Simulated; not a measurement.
# AsH₂Se (quartet): correlated methods under varied settings at distance As1–Se2 = 3.286 Å

Aim: run AsH₂Se (quartet) at one geometry under a spread of methods and options, and see what each costs and gives.

Program: an electronic-structure code, Gaussian basis. Level of theory: the settings change from run to run. These are calculated values, not measurements.

30 further runs of the same task are left out: 27 that didn't finish, 3 set aside as unsound or not needed.

### 1 The geometry

The geometry derives from a PBE0/def2-TZVP stationary point (not a proven minimum). One bond is set to the value named and the two fragments are kept rigid. No spin-orbit coupling is included. The filled d shell of As, Se may be among the frozen orbitals whatever the setting's name suggests; the logs give the count.

4 atoms, charge 0, spin multiplicity 4.

Atoms are counted from 1 here; the program's logs count them from 0.

Bond lengths: As1–H3 1.517 Å, As1–H4 1.551 Å. Angles: H3–As1–H4 94.7°.

### 2 MP2 on ROHF/def2-mTZVP

File in.yaml:

```yaml
crystal:
  periodic: [false, false, false]
  atoms:
    - {symbol: As, position_ang: [0.000120, -0.333627, 0.415102]}
    - {symbol: Se, position_ang: [0.000089, -0.295148, -2.870673]}
    - {symbol: H, position_ang: [0.000053, 1.180466, 0.505156]}
    - {symbol: H, position_ang: [-0.000261, -0.551692, 1.950416]}
basis:
  gaussian: {orbitals: def2-mTZVP}
magnetization: {spin_polarized: false, initial_magnetization: 3}
correlation: {method: mp2, electrons: outside_noble_gas}
```

The run is started by

```sh
dft run in.yaml --threads 1 --pin off --events-out ev --progress --plain --max-ram 2393MiB
```

Standard output:

```text
Functional definition: HF
  name "HF"
  cite "Fock, Z. Phys. 61, 126 (1930) doi:10.1007/BF01340294"
  parent pbe
  exchange = exact_x
  correlation = 0
773 factors; integrals over basis functions are off by at most 5.4e-4 eV
mean field evaluation 1: about -126127.2894 eV, gradient 9.3e0 eV
mean field evaluation 2: about -126127.3209 eV, gradient 9.3e0 eV
mean field evaluation 4: about -126128.6564 eV, gradient 2.0e0 eV
mean field evaluation 8: about -126128.6904 eV, gradient 1.2e-1 eV
mean field evaluation 16: about -126128.6906 eV, gradient 1.6e-3 eV
mean field evaluation 32: about -126128.6907 eV, gradient 2.8e-1 eV
mean field evaluation 64: about -126128.6937 eV, gradient 3.6e-3 eV
mean field evaluation 96: about -126128.6939 eV, gradient 1.5e-2 eV
mean field -126128.69391640 eV, -4635.1440083283 hartree, gradient 4.7e-10 eV, S^2 3.750000; 9 other end points of the search recorded, 0 dependent functions left out
mean field evaluation 128: about -126128.9134 eV, gradient 4.3e-2 eV
mean field evaluation 160: about -126128.9170 eV, gradient 5.6e-3 eV
mean field evaluation 192: about -126128.9163 eV, gradient 4.0e-2 eV
mean field evaluation 224: about -126128.9149 eV, gradient 1.8e-1 eV
28 core orbitals not correlated: weight in the atoms' cores, before any rotation towards them, 1.000 or more for the frozen orbitals, at most 0.000 for the correlated occupied ones
reference -126128.69391640 eV, -4635.1440083283 hartree; 8, 5 occupied and 42, 45 virtual orbitals, 773 factors
second order -4.76311291 eV of doubles, -0.13469124 eV of singles
Total energy: -126133.59172055 eV, -4635.3239993109 hartree
```

Wall time 28 s (1 thread of Arm Neoverse V2, shared host).

### 3 CASCI(13,8)/STO-3G

Changes to in.yaml since step 2:

```diff
@@ -8,4 +8,4 @@
 basis:
-  gaussian: {orbitals: def2-mTZVP}
+  gaussian: {orbitals: STO-3G}
 magnetization: {spin_polarized: false, initial_magnetization: 3}
-correlation: {method: mp2, electrons: outside_noble_gas}
+correlation: {active_space: {window: {electrons: 13, orbitals: 8}, fixed_orbitals: true}}
```

The command is unchanged.

Standard output:

```text
Functional definition: HF
  name "HF"
  cite "Fock, Z. Phys. 61, 126 (1930) doi:10.1007/BF01340294"
  parent pbe
  exchange = exact_x
  correlation = 0
376 factors; integrals over basis functions are off by at most 1.9e-5 eV
mean field evaluation 1: about -124733.4883 eV, gradient 7.0e0 eV
mean field evaluation 2: about -124733.4968 eV, gradient 7.0e0 eV
mean field evaluation 4: about -124735.1363 eV, gradient 4.3e-1 eV
mean field evaluation 8: about -124735.1373 eV, gradient 1.1e-6 eV
mean field evaluation 16: about -124735.1358 eV, gradient 1.8e-2 eV
mean field evaluation 32: about -124735.1139 eV, gradient 2.2e-1 eV
mean field evaluation 64: about -124734.8535 eV, gradient 1.2e-1 eV
mean field -124735.13730144 eV, -4583.9317473150 hartree, gradient 8.5e-10 eV, S^2 3.750000; 9 other end points of the search recorded, 0 dependent functions left out
reference -124735.13730144 eV, -4583.9317473150 hartree; 36, 33 occupied and 2, 5 virtual orbitals, 376 factors
state -124735.14121701 eV, -4583.9318912097 hartree
Total energy: -124735.14121701 eV, -4583.9318912097 hartree
```

Wall time 2.6 s (1 thread of Arm Neoverse V2, shared host).

From the report: 56 determinants; active occupations 2.00, 2.00, 2.00, 2.00, 2.00, 1.00, 1.00, 1.00.

### 4 CCSD(T) on ROHF/cc-pVDZ

Changes to in.yaml since step 3:

```diff
@@ -8,4 +8,4 @@
 basis:
-  gaussian: {orbitals: STO-3G}
+  gaussian: {orbitals: cc-pVDZ}
 magnetization: {spin_polarized: false, initial_magnetization: 3}
-correlation: {active_space: {window: {electrons: 13, orbitals: 8}, fixed_orbitals: true}}
+correlation: {method: ccsd_t, electrons: valence}
```

Launched as before.

Standard output, shortened:

```text
Functional definition: HF
  name "HF"
  cite "Fock, Z. Phys. 61, 126 (1930) doi:10.1007/BF01340294"
  parent pbe
[...]
744 factors; integrals over basis functions are off by at most 1.2e-3 eV
[...]
mean field -126127.35798544 eV, -4635.0949137712 hartree, gradient 2.8e-9 eV, S^2 3.750000; 14 other end points of the search recorded, 0 dependent functions left out
[...]
determinant -126127.35798544 eV, -4635.0949137712 hartree, with singles and doubles -126134.16574298 eV, -4635.3450942464 hartree
determinant -126127.35471028 eV, -4635.0947934113 hartree, with singles and doubles -126134.17265238 eV, -4635.3453481620 hartree
determinant -126127.10094594 eV, -4635.0854677437 hartree, with singles and doubles -126133.91517197 eV, -4635.3358859315 hartree
determinant -126124.67959637 eV, -4634.9964847881 hartree, with singles and doubles -126131.56035985 eV, -4635.2493481823 hartree
[...]
determinant -126127.35798544 eV, -4635.0949137712 hartree, with singles and doubles -126134.16564103 eV, -4635.3450904995 hartree
determinant -126127.35471028 eV, -4635.0947934113 hartree, with singles and doubles -126134.17245763 eV, -4635.3453410050 hartree
determinant -126127.10094594 eV, -4635.0854677437 hartree, with singles and doubles -126133.91489467 eV, -4635.3358757410 hartree
18 core orbitals not correlated: weight in the atoms' cores, before any rotation towards them, 1.000 or more for the frozen orbitals, at most 0.000 for the correlated occupied ones
reference -126127.35471028 eV, -4635.0947934113 hartree; 18, 15 occupied and 28, 31 virtual orbitals, 744 factors
second order -5.69697791 eV of doubles, -0.13947896 eV of singles
cycle   1  -6.81774658 eV  change    7.6e-7 eV  update   1.0e-4
cycle   2  -6.81774581 eV  change    7.7e-7 eV  update   1.1e-5
perturbative correction -0.14277750 eV, -0.0052469764 hartree
Total energy: -126134.31523359 eV, -4635.3505879250 hartree
```

Wall time 63 s (1 thread of Arm Neoverse V2, shared host).

From the report: correlation -6.9605 eV; T1 0.011; largest double amplitude 0.04.

### 5 NEVPT2(11,7)/cc-pVDZ

Changes to in.yaml since step 4:

```diff
@@ -10,2 +10,2 @@
 magnetization: {spin_polarized: false, initial_magnetization: 3}
-correlation: {method: ccsd_t, electrons: valence}
+correlation: {method: sc_nevpt2, electrons: outside_noble_gas, active_space: {window: {electrons: 11, orbitals: 7}}}
```

Same command.

Standard output, shortened:

```text
Functional definition: HF
  name "HF"
  cite "Fock, Z. Phys. 61, 126 (1930) doi:10.1007/BF01340294"
  parent pbe
[...]
744 factors; integrals over basis functions are off by at most 1.2e-3 eV
[...]
mean field -126127.35798544 eV, -4635.0949137712 hartree, gradient 4.2e-6 eV, S^2 3.750000; 9 other end points of the search recorded, 0 dependent functions left out
reference -126127.35798544 eV, -4635.0949137712 hartree; 36, 33 occupied and 28, 31 virtual orbitals, 744 factors
state -126127.36266835 eV, -4635.0950858649 hartree
state -126127.36266835 eV, -4635.0950858649 hartree; corrected -126131.96880647 eV, -4635.2643583185 hartree
the orbitals are reached from a further start. From the first start the search ends at -126127.35965793 eV, -4635.0949752340 hartree
WARN: part of the search for orbitals was left unfinished (see `second_try_failure`), so a lower minimum may have been missed
WARN: 2 active orbitals are nearly empty or full. The corrections depend on them more than the energy does, and are more stable in an active space without them
Total energy: -126131.96880647 eV, -4635.2643583185 hartree
```

Run time: 39 s. Hardware: 1 thread of Arm Neoverse V2, shared host.

From the report: 35 determinants; active occupations 2.00, 2.00, 2.00, 2.00, 1.00, 1.00, 1.00. The report marks this result as in doubt.

### 6 CASSCF(5,7)/cc-pVDZ

Changes to in.yaml since step 5:

```diff
@@ -10,2 +10,3 @@
 magnetization: {spin_polarized: false, initial_magnetization: 3}
-correlation: {method: sc_nevpt2, electrons: outside_noble_gas, active_space: {window: {electrons: 11, orbitals: 7}}}
+correlation: {active_space: {window: {electrons: 5, orbitals: 7}}}
+scf: {lower_state_search: off}
```

Launched as before.

Standard output, shortened:

```text
Functional definition: HF
  name "HF"
  cite "Fock, Z. Phys. 61, 126 (1930) doi:10.1007/BF01340294"
  parent pbe
[...]
744 factors; integrals over basis functions are off by at most 1.2e-3 eV
[...]
mean field -126127.35471028 eV, -4635.0947934113 hartree, gradient 7.7e-6 eV, S^2 3.750000; 0 other end points of the search recorded, 0 dependent functions left out
reference -126127.35471028 eV, -4635.0947934113 hartree; 36, 33 occupied and 28, 31 virtual orbitals, 744 factors
state -126128.01550823 eV, -4635.1190772881 hartree
Total energy: -126128.01550823 eV, -4635.1190772881 hartree
Checks for a lower state left out: stability, starts, cluster_reference, orbital_swaps, neighbouring_geometries, increment
```

Run time: 11 s. Hardware: 1 thread of Arm Neoverse V2, shared host.

From the report: 245 determinants; active occupations 1.97, 1.00, 1.00, 1.00, 0.02, 0.01, 0.01.

### 7 HF/6-31G*

Changes to in.yaml since step 6:

```diff
@@ -8,5 +8,5 @@
 basis:
-  gaussian: {orbitals: cc-pVDZ}
+  gaussian: {orbitals: "6-31G*"}
 magnetization: {spin_polarized: false, initial_magnetization: 3}
-correlation: {active_space: {window: {electrons: 5, orbitals: 7}}}
-scf: {lower_state_search: off}
+hamiltonian: {xc: hf}
+output: {orbitals: {seedname: orbitals}}
```

Same command.

Standard output, shortened:

```text
Functional definition: HF
  name "HF"
  cite "Fock, Z. Phys. 61, 126 (1930) doi:10.1007/BF01340294"
  parent pbe
[...]
726 factors; integrals over basis functions are off by at most 6.3e-4 eV
[...]
mean field -126112.71872734 eV, -4634.5569309588 hartree, gradient 3.4e-6 eV, S^2 3.750000; 4 other end points of the search recorded, 0 dependent functions left out
reference -126112.71872734 eV, -4634.5569309588 hartree; 36, 33 occupied and 38, 41 virtual orbitals, 726 factors
Total energy: -126112.71872734 eV, -4634.5569309588 hartree
```

Run time: 8 s. Hardware: 1 thread of Arm Neoverse V2, shared host.

### 8 HF/cc-pVDZ

Changes to in.yaml since step 7:

```diff
@@ -8,5 +8,6 @@
 basis:
-  gaussian: {orbitals: "6-31G*"}
-magnetization: {spin_polarized: false, initial_magnetization: 3}
+  gaussian: {orbitals: cc-pVDZ}
+magnetization: {spin_polarized: true, initial_magnetization: 3}
 hamiltonian: {xc: hf}
-output: {orbitals: {seedname: orbitals}}
+accuracy: high
+output: {forces: true, orbitals: {seedname: orbitals}}
```

The command is unchanged.

Standard output, shortened:

```text
Functional definition: HF
  name "HF"
  cite "Fock, Z. Phys. 61, 126 (1930) doi:10.1007/BF01340294"
  parent pbe
[...]
1247 factors; integrals over basis functions are off by at most 4.6e-9 eV
[...]
mean field -126127.57430169 eV, -4635.1028632468 hartree, gradient 2.3e-8 eV, S^2 3.770672; 3 other end points of the search recorded, 0 dependent functions left out
[...]
reference -126127.57430169 eV, -4635.1028632468 hartree; 36, 33 occupied and 28, 31 virtual orbitals, 1247 factors
Total energy: -126127.57430169 eV, -4635.1028632468 hartree
Atom 0 at     0.000120    -0.333627     0.415102 Å, force    -0.000275    -0.064132     0.911051 eV/Å
Atom 1 at     0.000089    -0.295148    -2.870673 Å, force     0.000040    -0.011910    -0.413588 eV/Å
Atom 2 at     0.000053     1.180466     0.505156 Å, force     0.000001    -0.062984     0.089105 eV/Å
Atom 3 at    -0.000261    -0.551692     1.950416 Å, force     0.000235     0.139026    -0.586568 eV/Å
Dipole moment:    -0.000019     0.066123     0.135114 e Å
```

Run time: 13 s. Hardware: 1 thread of Arm Neoverse V2, shared host.

From the report: ⟨S²⟩ of the determinant 3.771 (pure quartet: 3.75).

### 9 CCSD(T) on UHF/cc-pVDZ

Changes to in.yaml since step 8:

```diff
@@ -10,4 +10,2 @@
 magnetization: {spin_polarized: true, initial_magnetization: 3}
-hamiltonian: {xc: hf}
-accuracy: high
-output: {forces: true, orbitals: {seedname: orbitals}}
+correlation: {method: ccsd_t, electrons: valence}
```

The command is unchanged.

Standard output, shortened:

```text
Functional definition: HF
  name "HF"
  cite "Fock, Z. Phys. 61, 126 (1930) doi:10.1007/BF01340294"
  parent pbe
[...]
744 factors; integrals over basis functions are off by at most 1.2e-3 eV
[...]
mean field -126127.57421353 eV, -4635.1028600067 hartree, gradient 1.7e-9 eV, S^2 3.770672; 16 other end points of the search recorded, 0 dependent functions left out
determinant -126127.57421353 eV, -4635.1028600067 hartree, with singles and doubles -126134.17010968 eV, -4635.3452547194 hartree
determinant -126127.57018609 eV, -4635.1027120010 hartree, with singles and doubles -126134.17680265 eV, -4635.3455006817 hartree
determinant -126127.30941567 eV, -4635.0931288649 hartree, with singles and doubles -126133.91998859 eV, -4635.3360629392 hartree
determinant -126124.92656574 eV, -4635.0055607453 hartree, with singles and doubles -126131.58967128 eV, -4635.2504253572 hartree
[...]
determinant -126127.57421353 eV, -4635.1028600067 hartree, with singles and doubles -126134.17000021 eV, -4635.3452506966 hartree
determinant -126127.57018609 eV, -4635.1027120010 hartree, with singles and doubles -126134.17665243 eV, -4635.3454951611 hartree
determinant -126127.30941567 eV, -4635.0931288649 hartree, with singles and doubles -126133.91943275 eV, -4635.3360425123 hartree
18 core orbitals not correlated: weight in the atoms' cores, before any rotation towards them, 1.000 or more for the frozen orbitals, at most 0.000 for the correlated occupied ones
reference -126127.57018608 eV, -4635.1027120009 hartree; 18, 15 occupied and 28, 31 virtual orbitals, 744 factors
second order -5.58736795 eV of doubles, -0.00000000 eV of singles
cycle   1  -6.60646042 eV  change    5.9e-6 eV  update   9.1e-5
cycle   2  -6.60645797 eV  change    2.4e-6 eV  update   1.3e-5
perturbative correction -0.13899471 eV, -0.0051079616 hartree
Total energy: -126134.31563876 eV, -4635.3506028147 hartree
```

Run time: 66 s. Hardware: 1 thread of Arm Neoverse V2, shared host.

From the report: ⟨S²⟩ of the determinant 3.771 (pure quartet: 3.75); correlation -6.7455 eV; T1 0.008; largest double amplitude 0.04.

### 10 CCSD(T) on UHF/6-31G

Changes to in.yaml since step 9:

```diff
@@ -8,4 +8,5 @@
 basis:
-  gaussian: {orbitals: cc-pVDZ}
+  gaussian: {orbitals: 6-31G}
 magnetization: {spin_polarized: true, initial_magnetization: 3}
 correlation: {method: ccsd_t, electrons: valence}
+scf: {lower_state_search: full}
```

Same command.

Standard output, shortened:

```text
Functional definition: HF
  name "HF"
  cite "Fock, Z. Phys. 61, 126 (1930) doi:10.1007/BF01340294"
  parent pbe
[...]
570 factors; integrals over basis functions are off by at most 7.3e-4 eV
[...]
mean field -126109.84328724 eV, -4634.4512604843 hartree, gradient 2.0e-10 eV, S^2 3.759651; 24 other end points of the search recorded, 0 dependent functions left out
determinant -126109.84328724 eV, -4634.4512604843 hartree, with singles and doubles -126119.63304572 eV, -4634.8110274727 hartree
determinant -126109.84261081 eV, -4634.4512356259 hartree, with singles and doubles -126119.64567116 eV, -4634.8114914488 hartree
determinant -126109.54319604 eV, -4634.4402323358 hartree, with singles and doubles -126119.30349207 eV, -4634.7989165991 hartree
determinant -126107.38685753 eV, -4634.3609883572 hartree, with singles and doubles -126117.08562815 eV, -4634.7174116036 hartree
[...]
determinant -126109.84328724 eV, -4634.4512604843 hartree, with singles and doubles -126119.63232117 eV, -4634.8110008459 hartree
determinant -126109.84261081 eV, -4634.4512356259 hartree, with singles and doubles -126119.64454759 eV, -4634.8114501587 hartree
determinant -126109.54319604 eV, -4634.4402323358 hartree, with singles and doubles -126119.30222331 eV, -4634.7988699732 hartree
18 core orbitals not correlated: weight in the atoms' cores, before any rotation towards them, 1.000 or more for the frozen orbitals, at most 0.000 for the correlated occupied ones
reference -126109.84261081 eV, -4634.4512356257 hartree; 18, 15 occupied and 26, 29 virtual orbitals, 570 factors
second order -9.74067959 eV of doubles, -0.00000000 eV of singles
cycle   1  -9.80194383 eV  change   -7.1e-6 eV  update   1.9e-4
[...]
cycle   3  -9.80194299 eV  change   -3.8e-7 eV  update   1.5e-5
perturbative correction -0.08308849 eV, -0.0030534456 hartree
Total energy: -126119.72764229 eV, -4634.8145038323 hartree
```

It took 72 s on 1 thread of Arm Neoverse V2, shared host.

From the report: ⟨S²⟩ of the determinant 3.760 (pure quartet: 3.75); correlation -9.8850 eV; T1 0.008; largest double amplitude 0.05.

### 11 The runs in one table

Where basis and cores are those of an earlier UCCSDT(Q)/cc-pVDZ run (-126133.5020 eV), and the state is the same kind, the miss against it is given. † marks a result that the program doubts.

```
                  level         correlated  functions   energy (eV)  from UCCSDT(Q) (meV)   time
 MP2 on ROHF/def2-mTZVP  outside noble gas         78  -126133.5917                         28 s
     CASCI(13,8)/STO-3G                            38  -124735.1412                        2.6 s
CCSD(T) on ROHF/cc-pVDZ            valence         64  -126134.3152                         63 s
 NEVPT2(11,7)/cc-pVDZ †  outside noble gas         64  -126131.9688                1533.2   39 s
    CASSCF(5,7)/cc-pVDZ                            64  -126128.0155                5486.5   11 s
              HF/6-31G*                            74  -126112.7187                          8 s
             HF/cc-pVDZ                            64  -126127.5743                5927.7   13 s
 CCSD(T) on UHF/cc-pVDZ            valence         64  -126134.3156                         66 s
   CCSD(T) on UHF/6-31G            valence         62  -126119.7276                         72 s
```

### 12 Results

```
quantity                       value
    runs                           9
quickest   CASCI(13,8)/STO-3G, 2.6 s
 slowest  CCSD(T) on UHF/6-31G, 72 s
```

What this shows: Total energies in different bases, with other cores or another treatment of relativity can't be set against each other. CCSD(T) on UHF/6-31G took 27 times as long as CASCI(13,8)/STO-3G; the jobs differ in more than the method. Hartree-Fock, CASSCF and CASCI lack dynamic correlation by design.
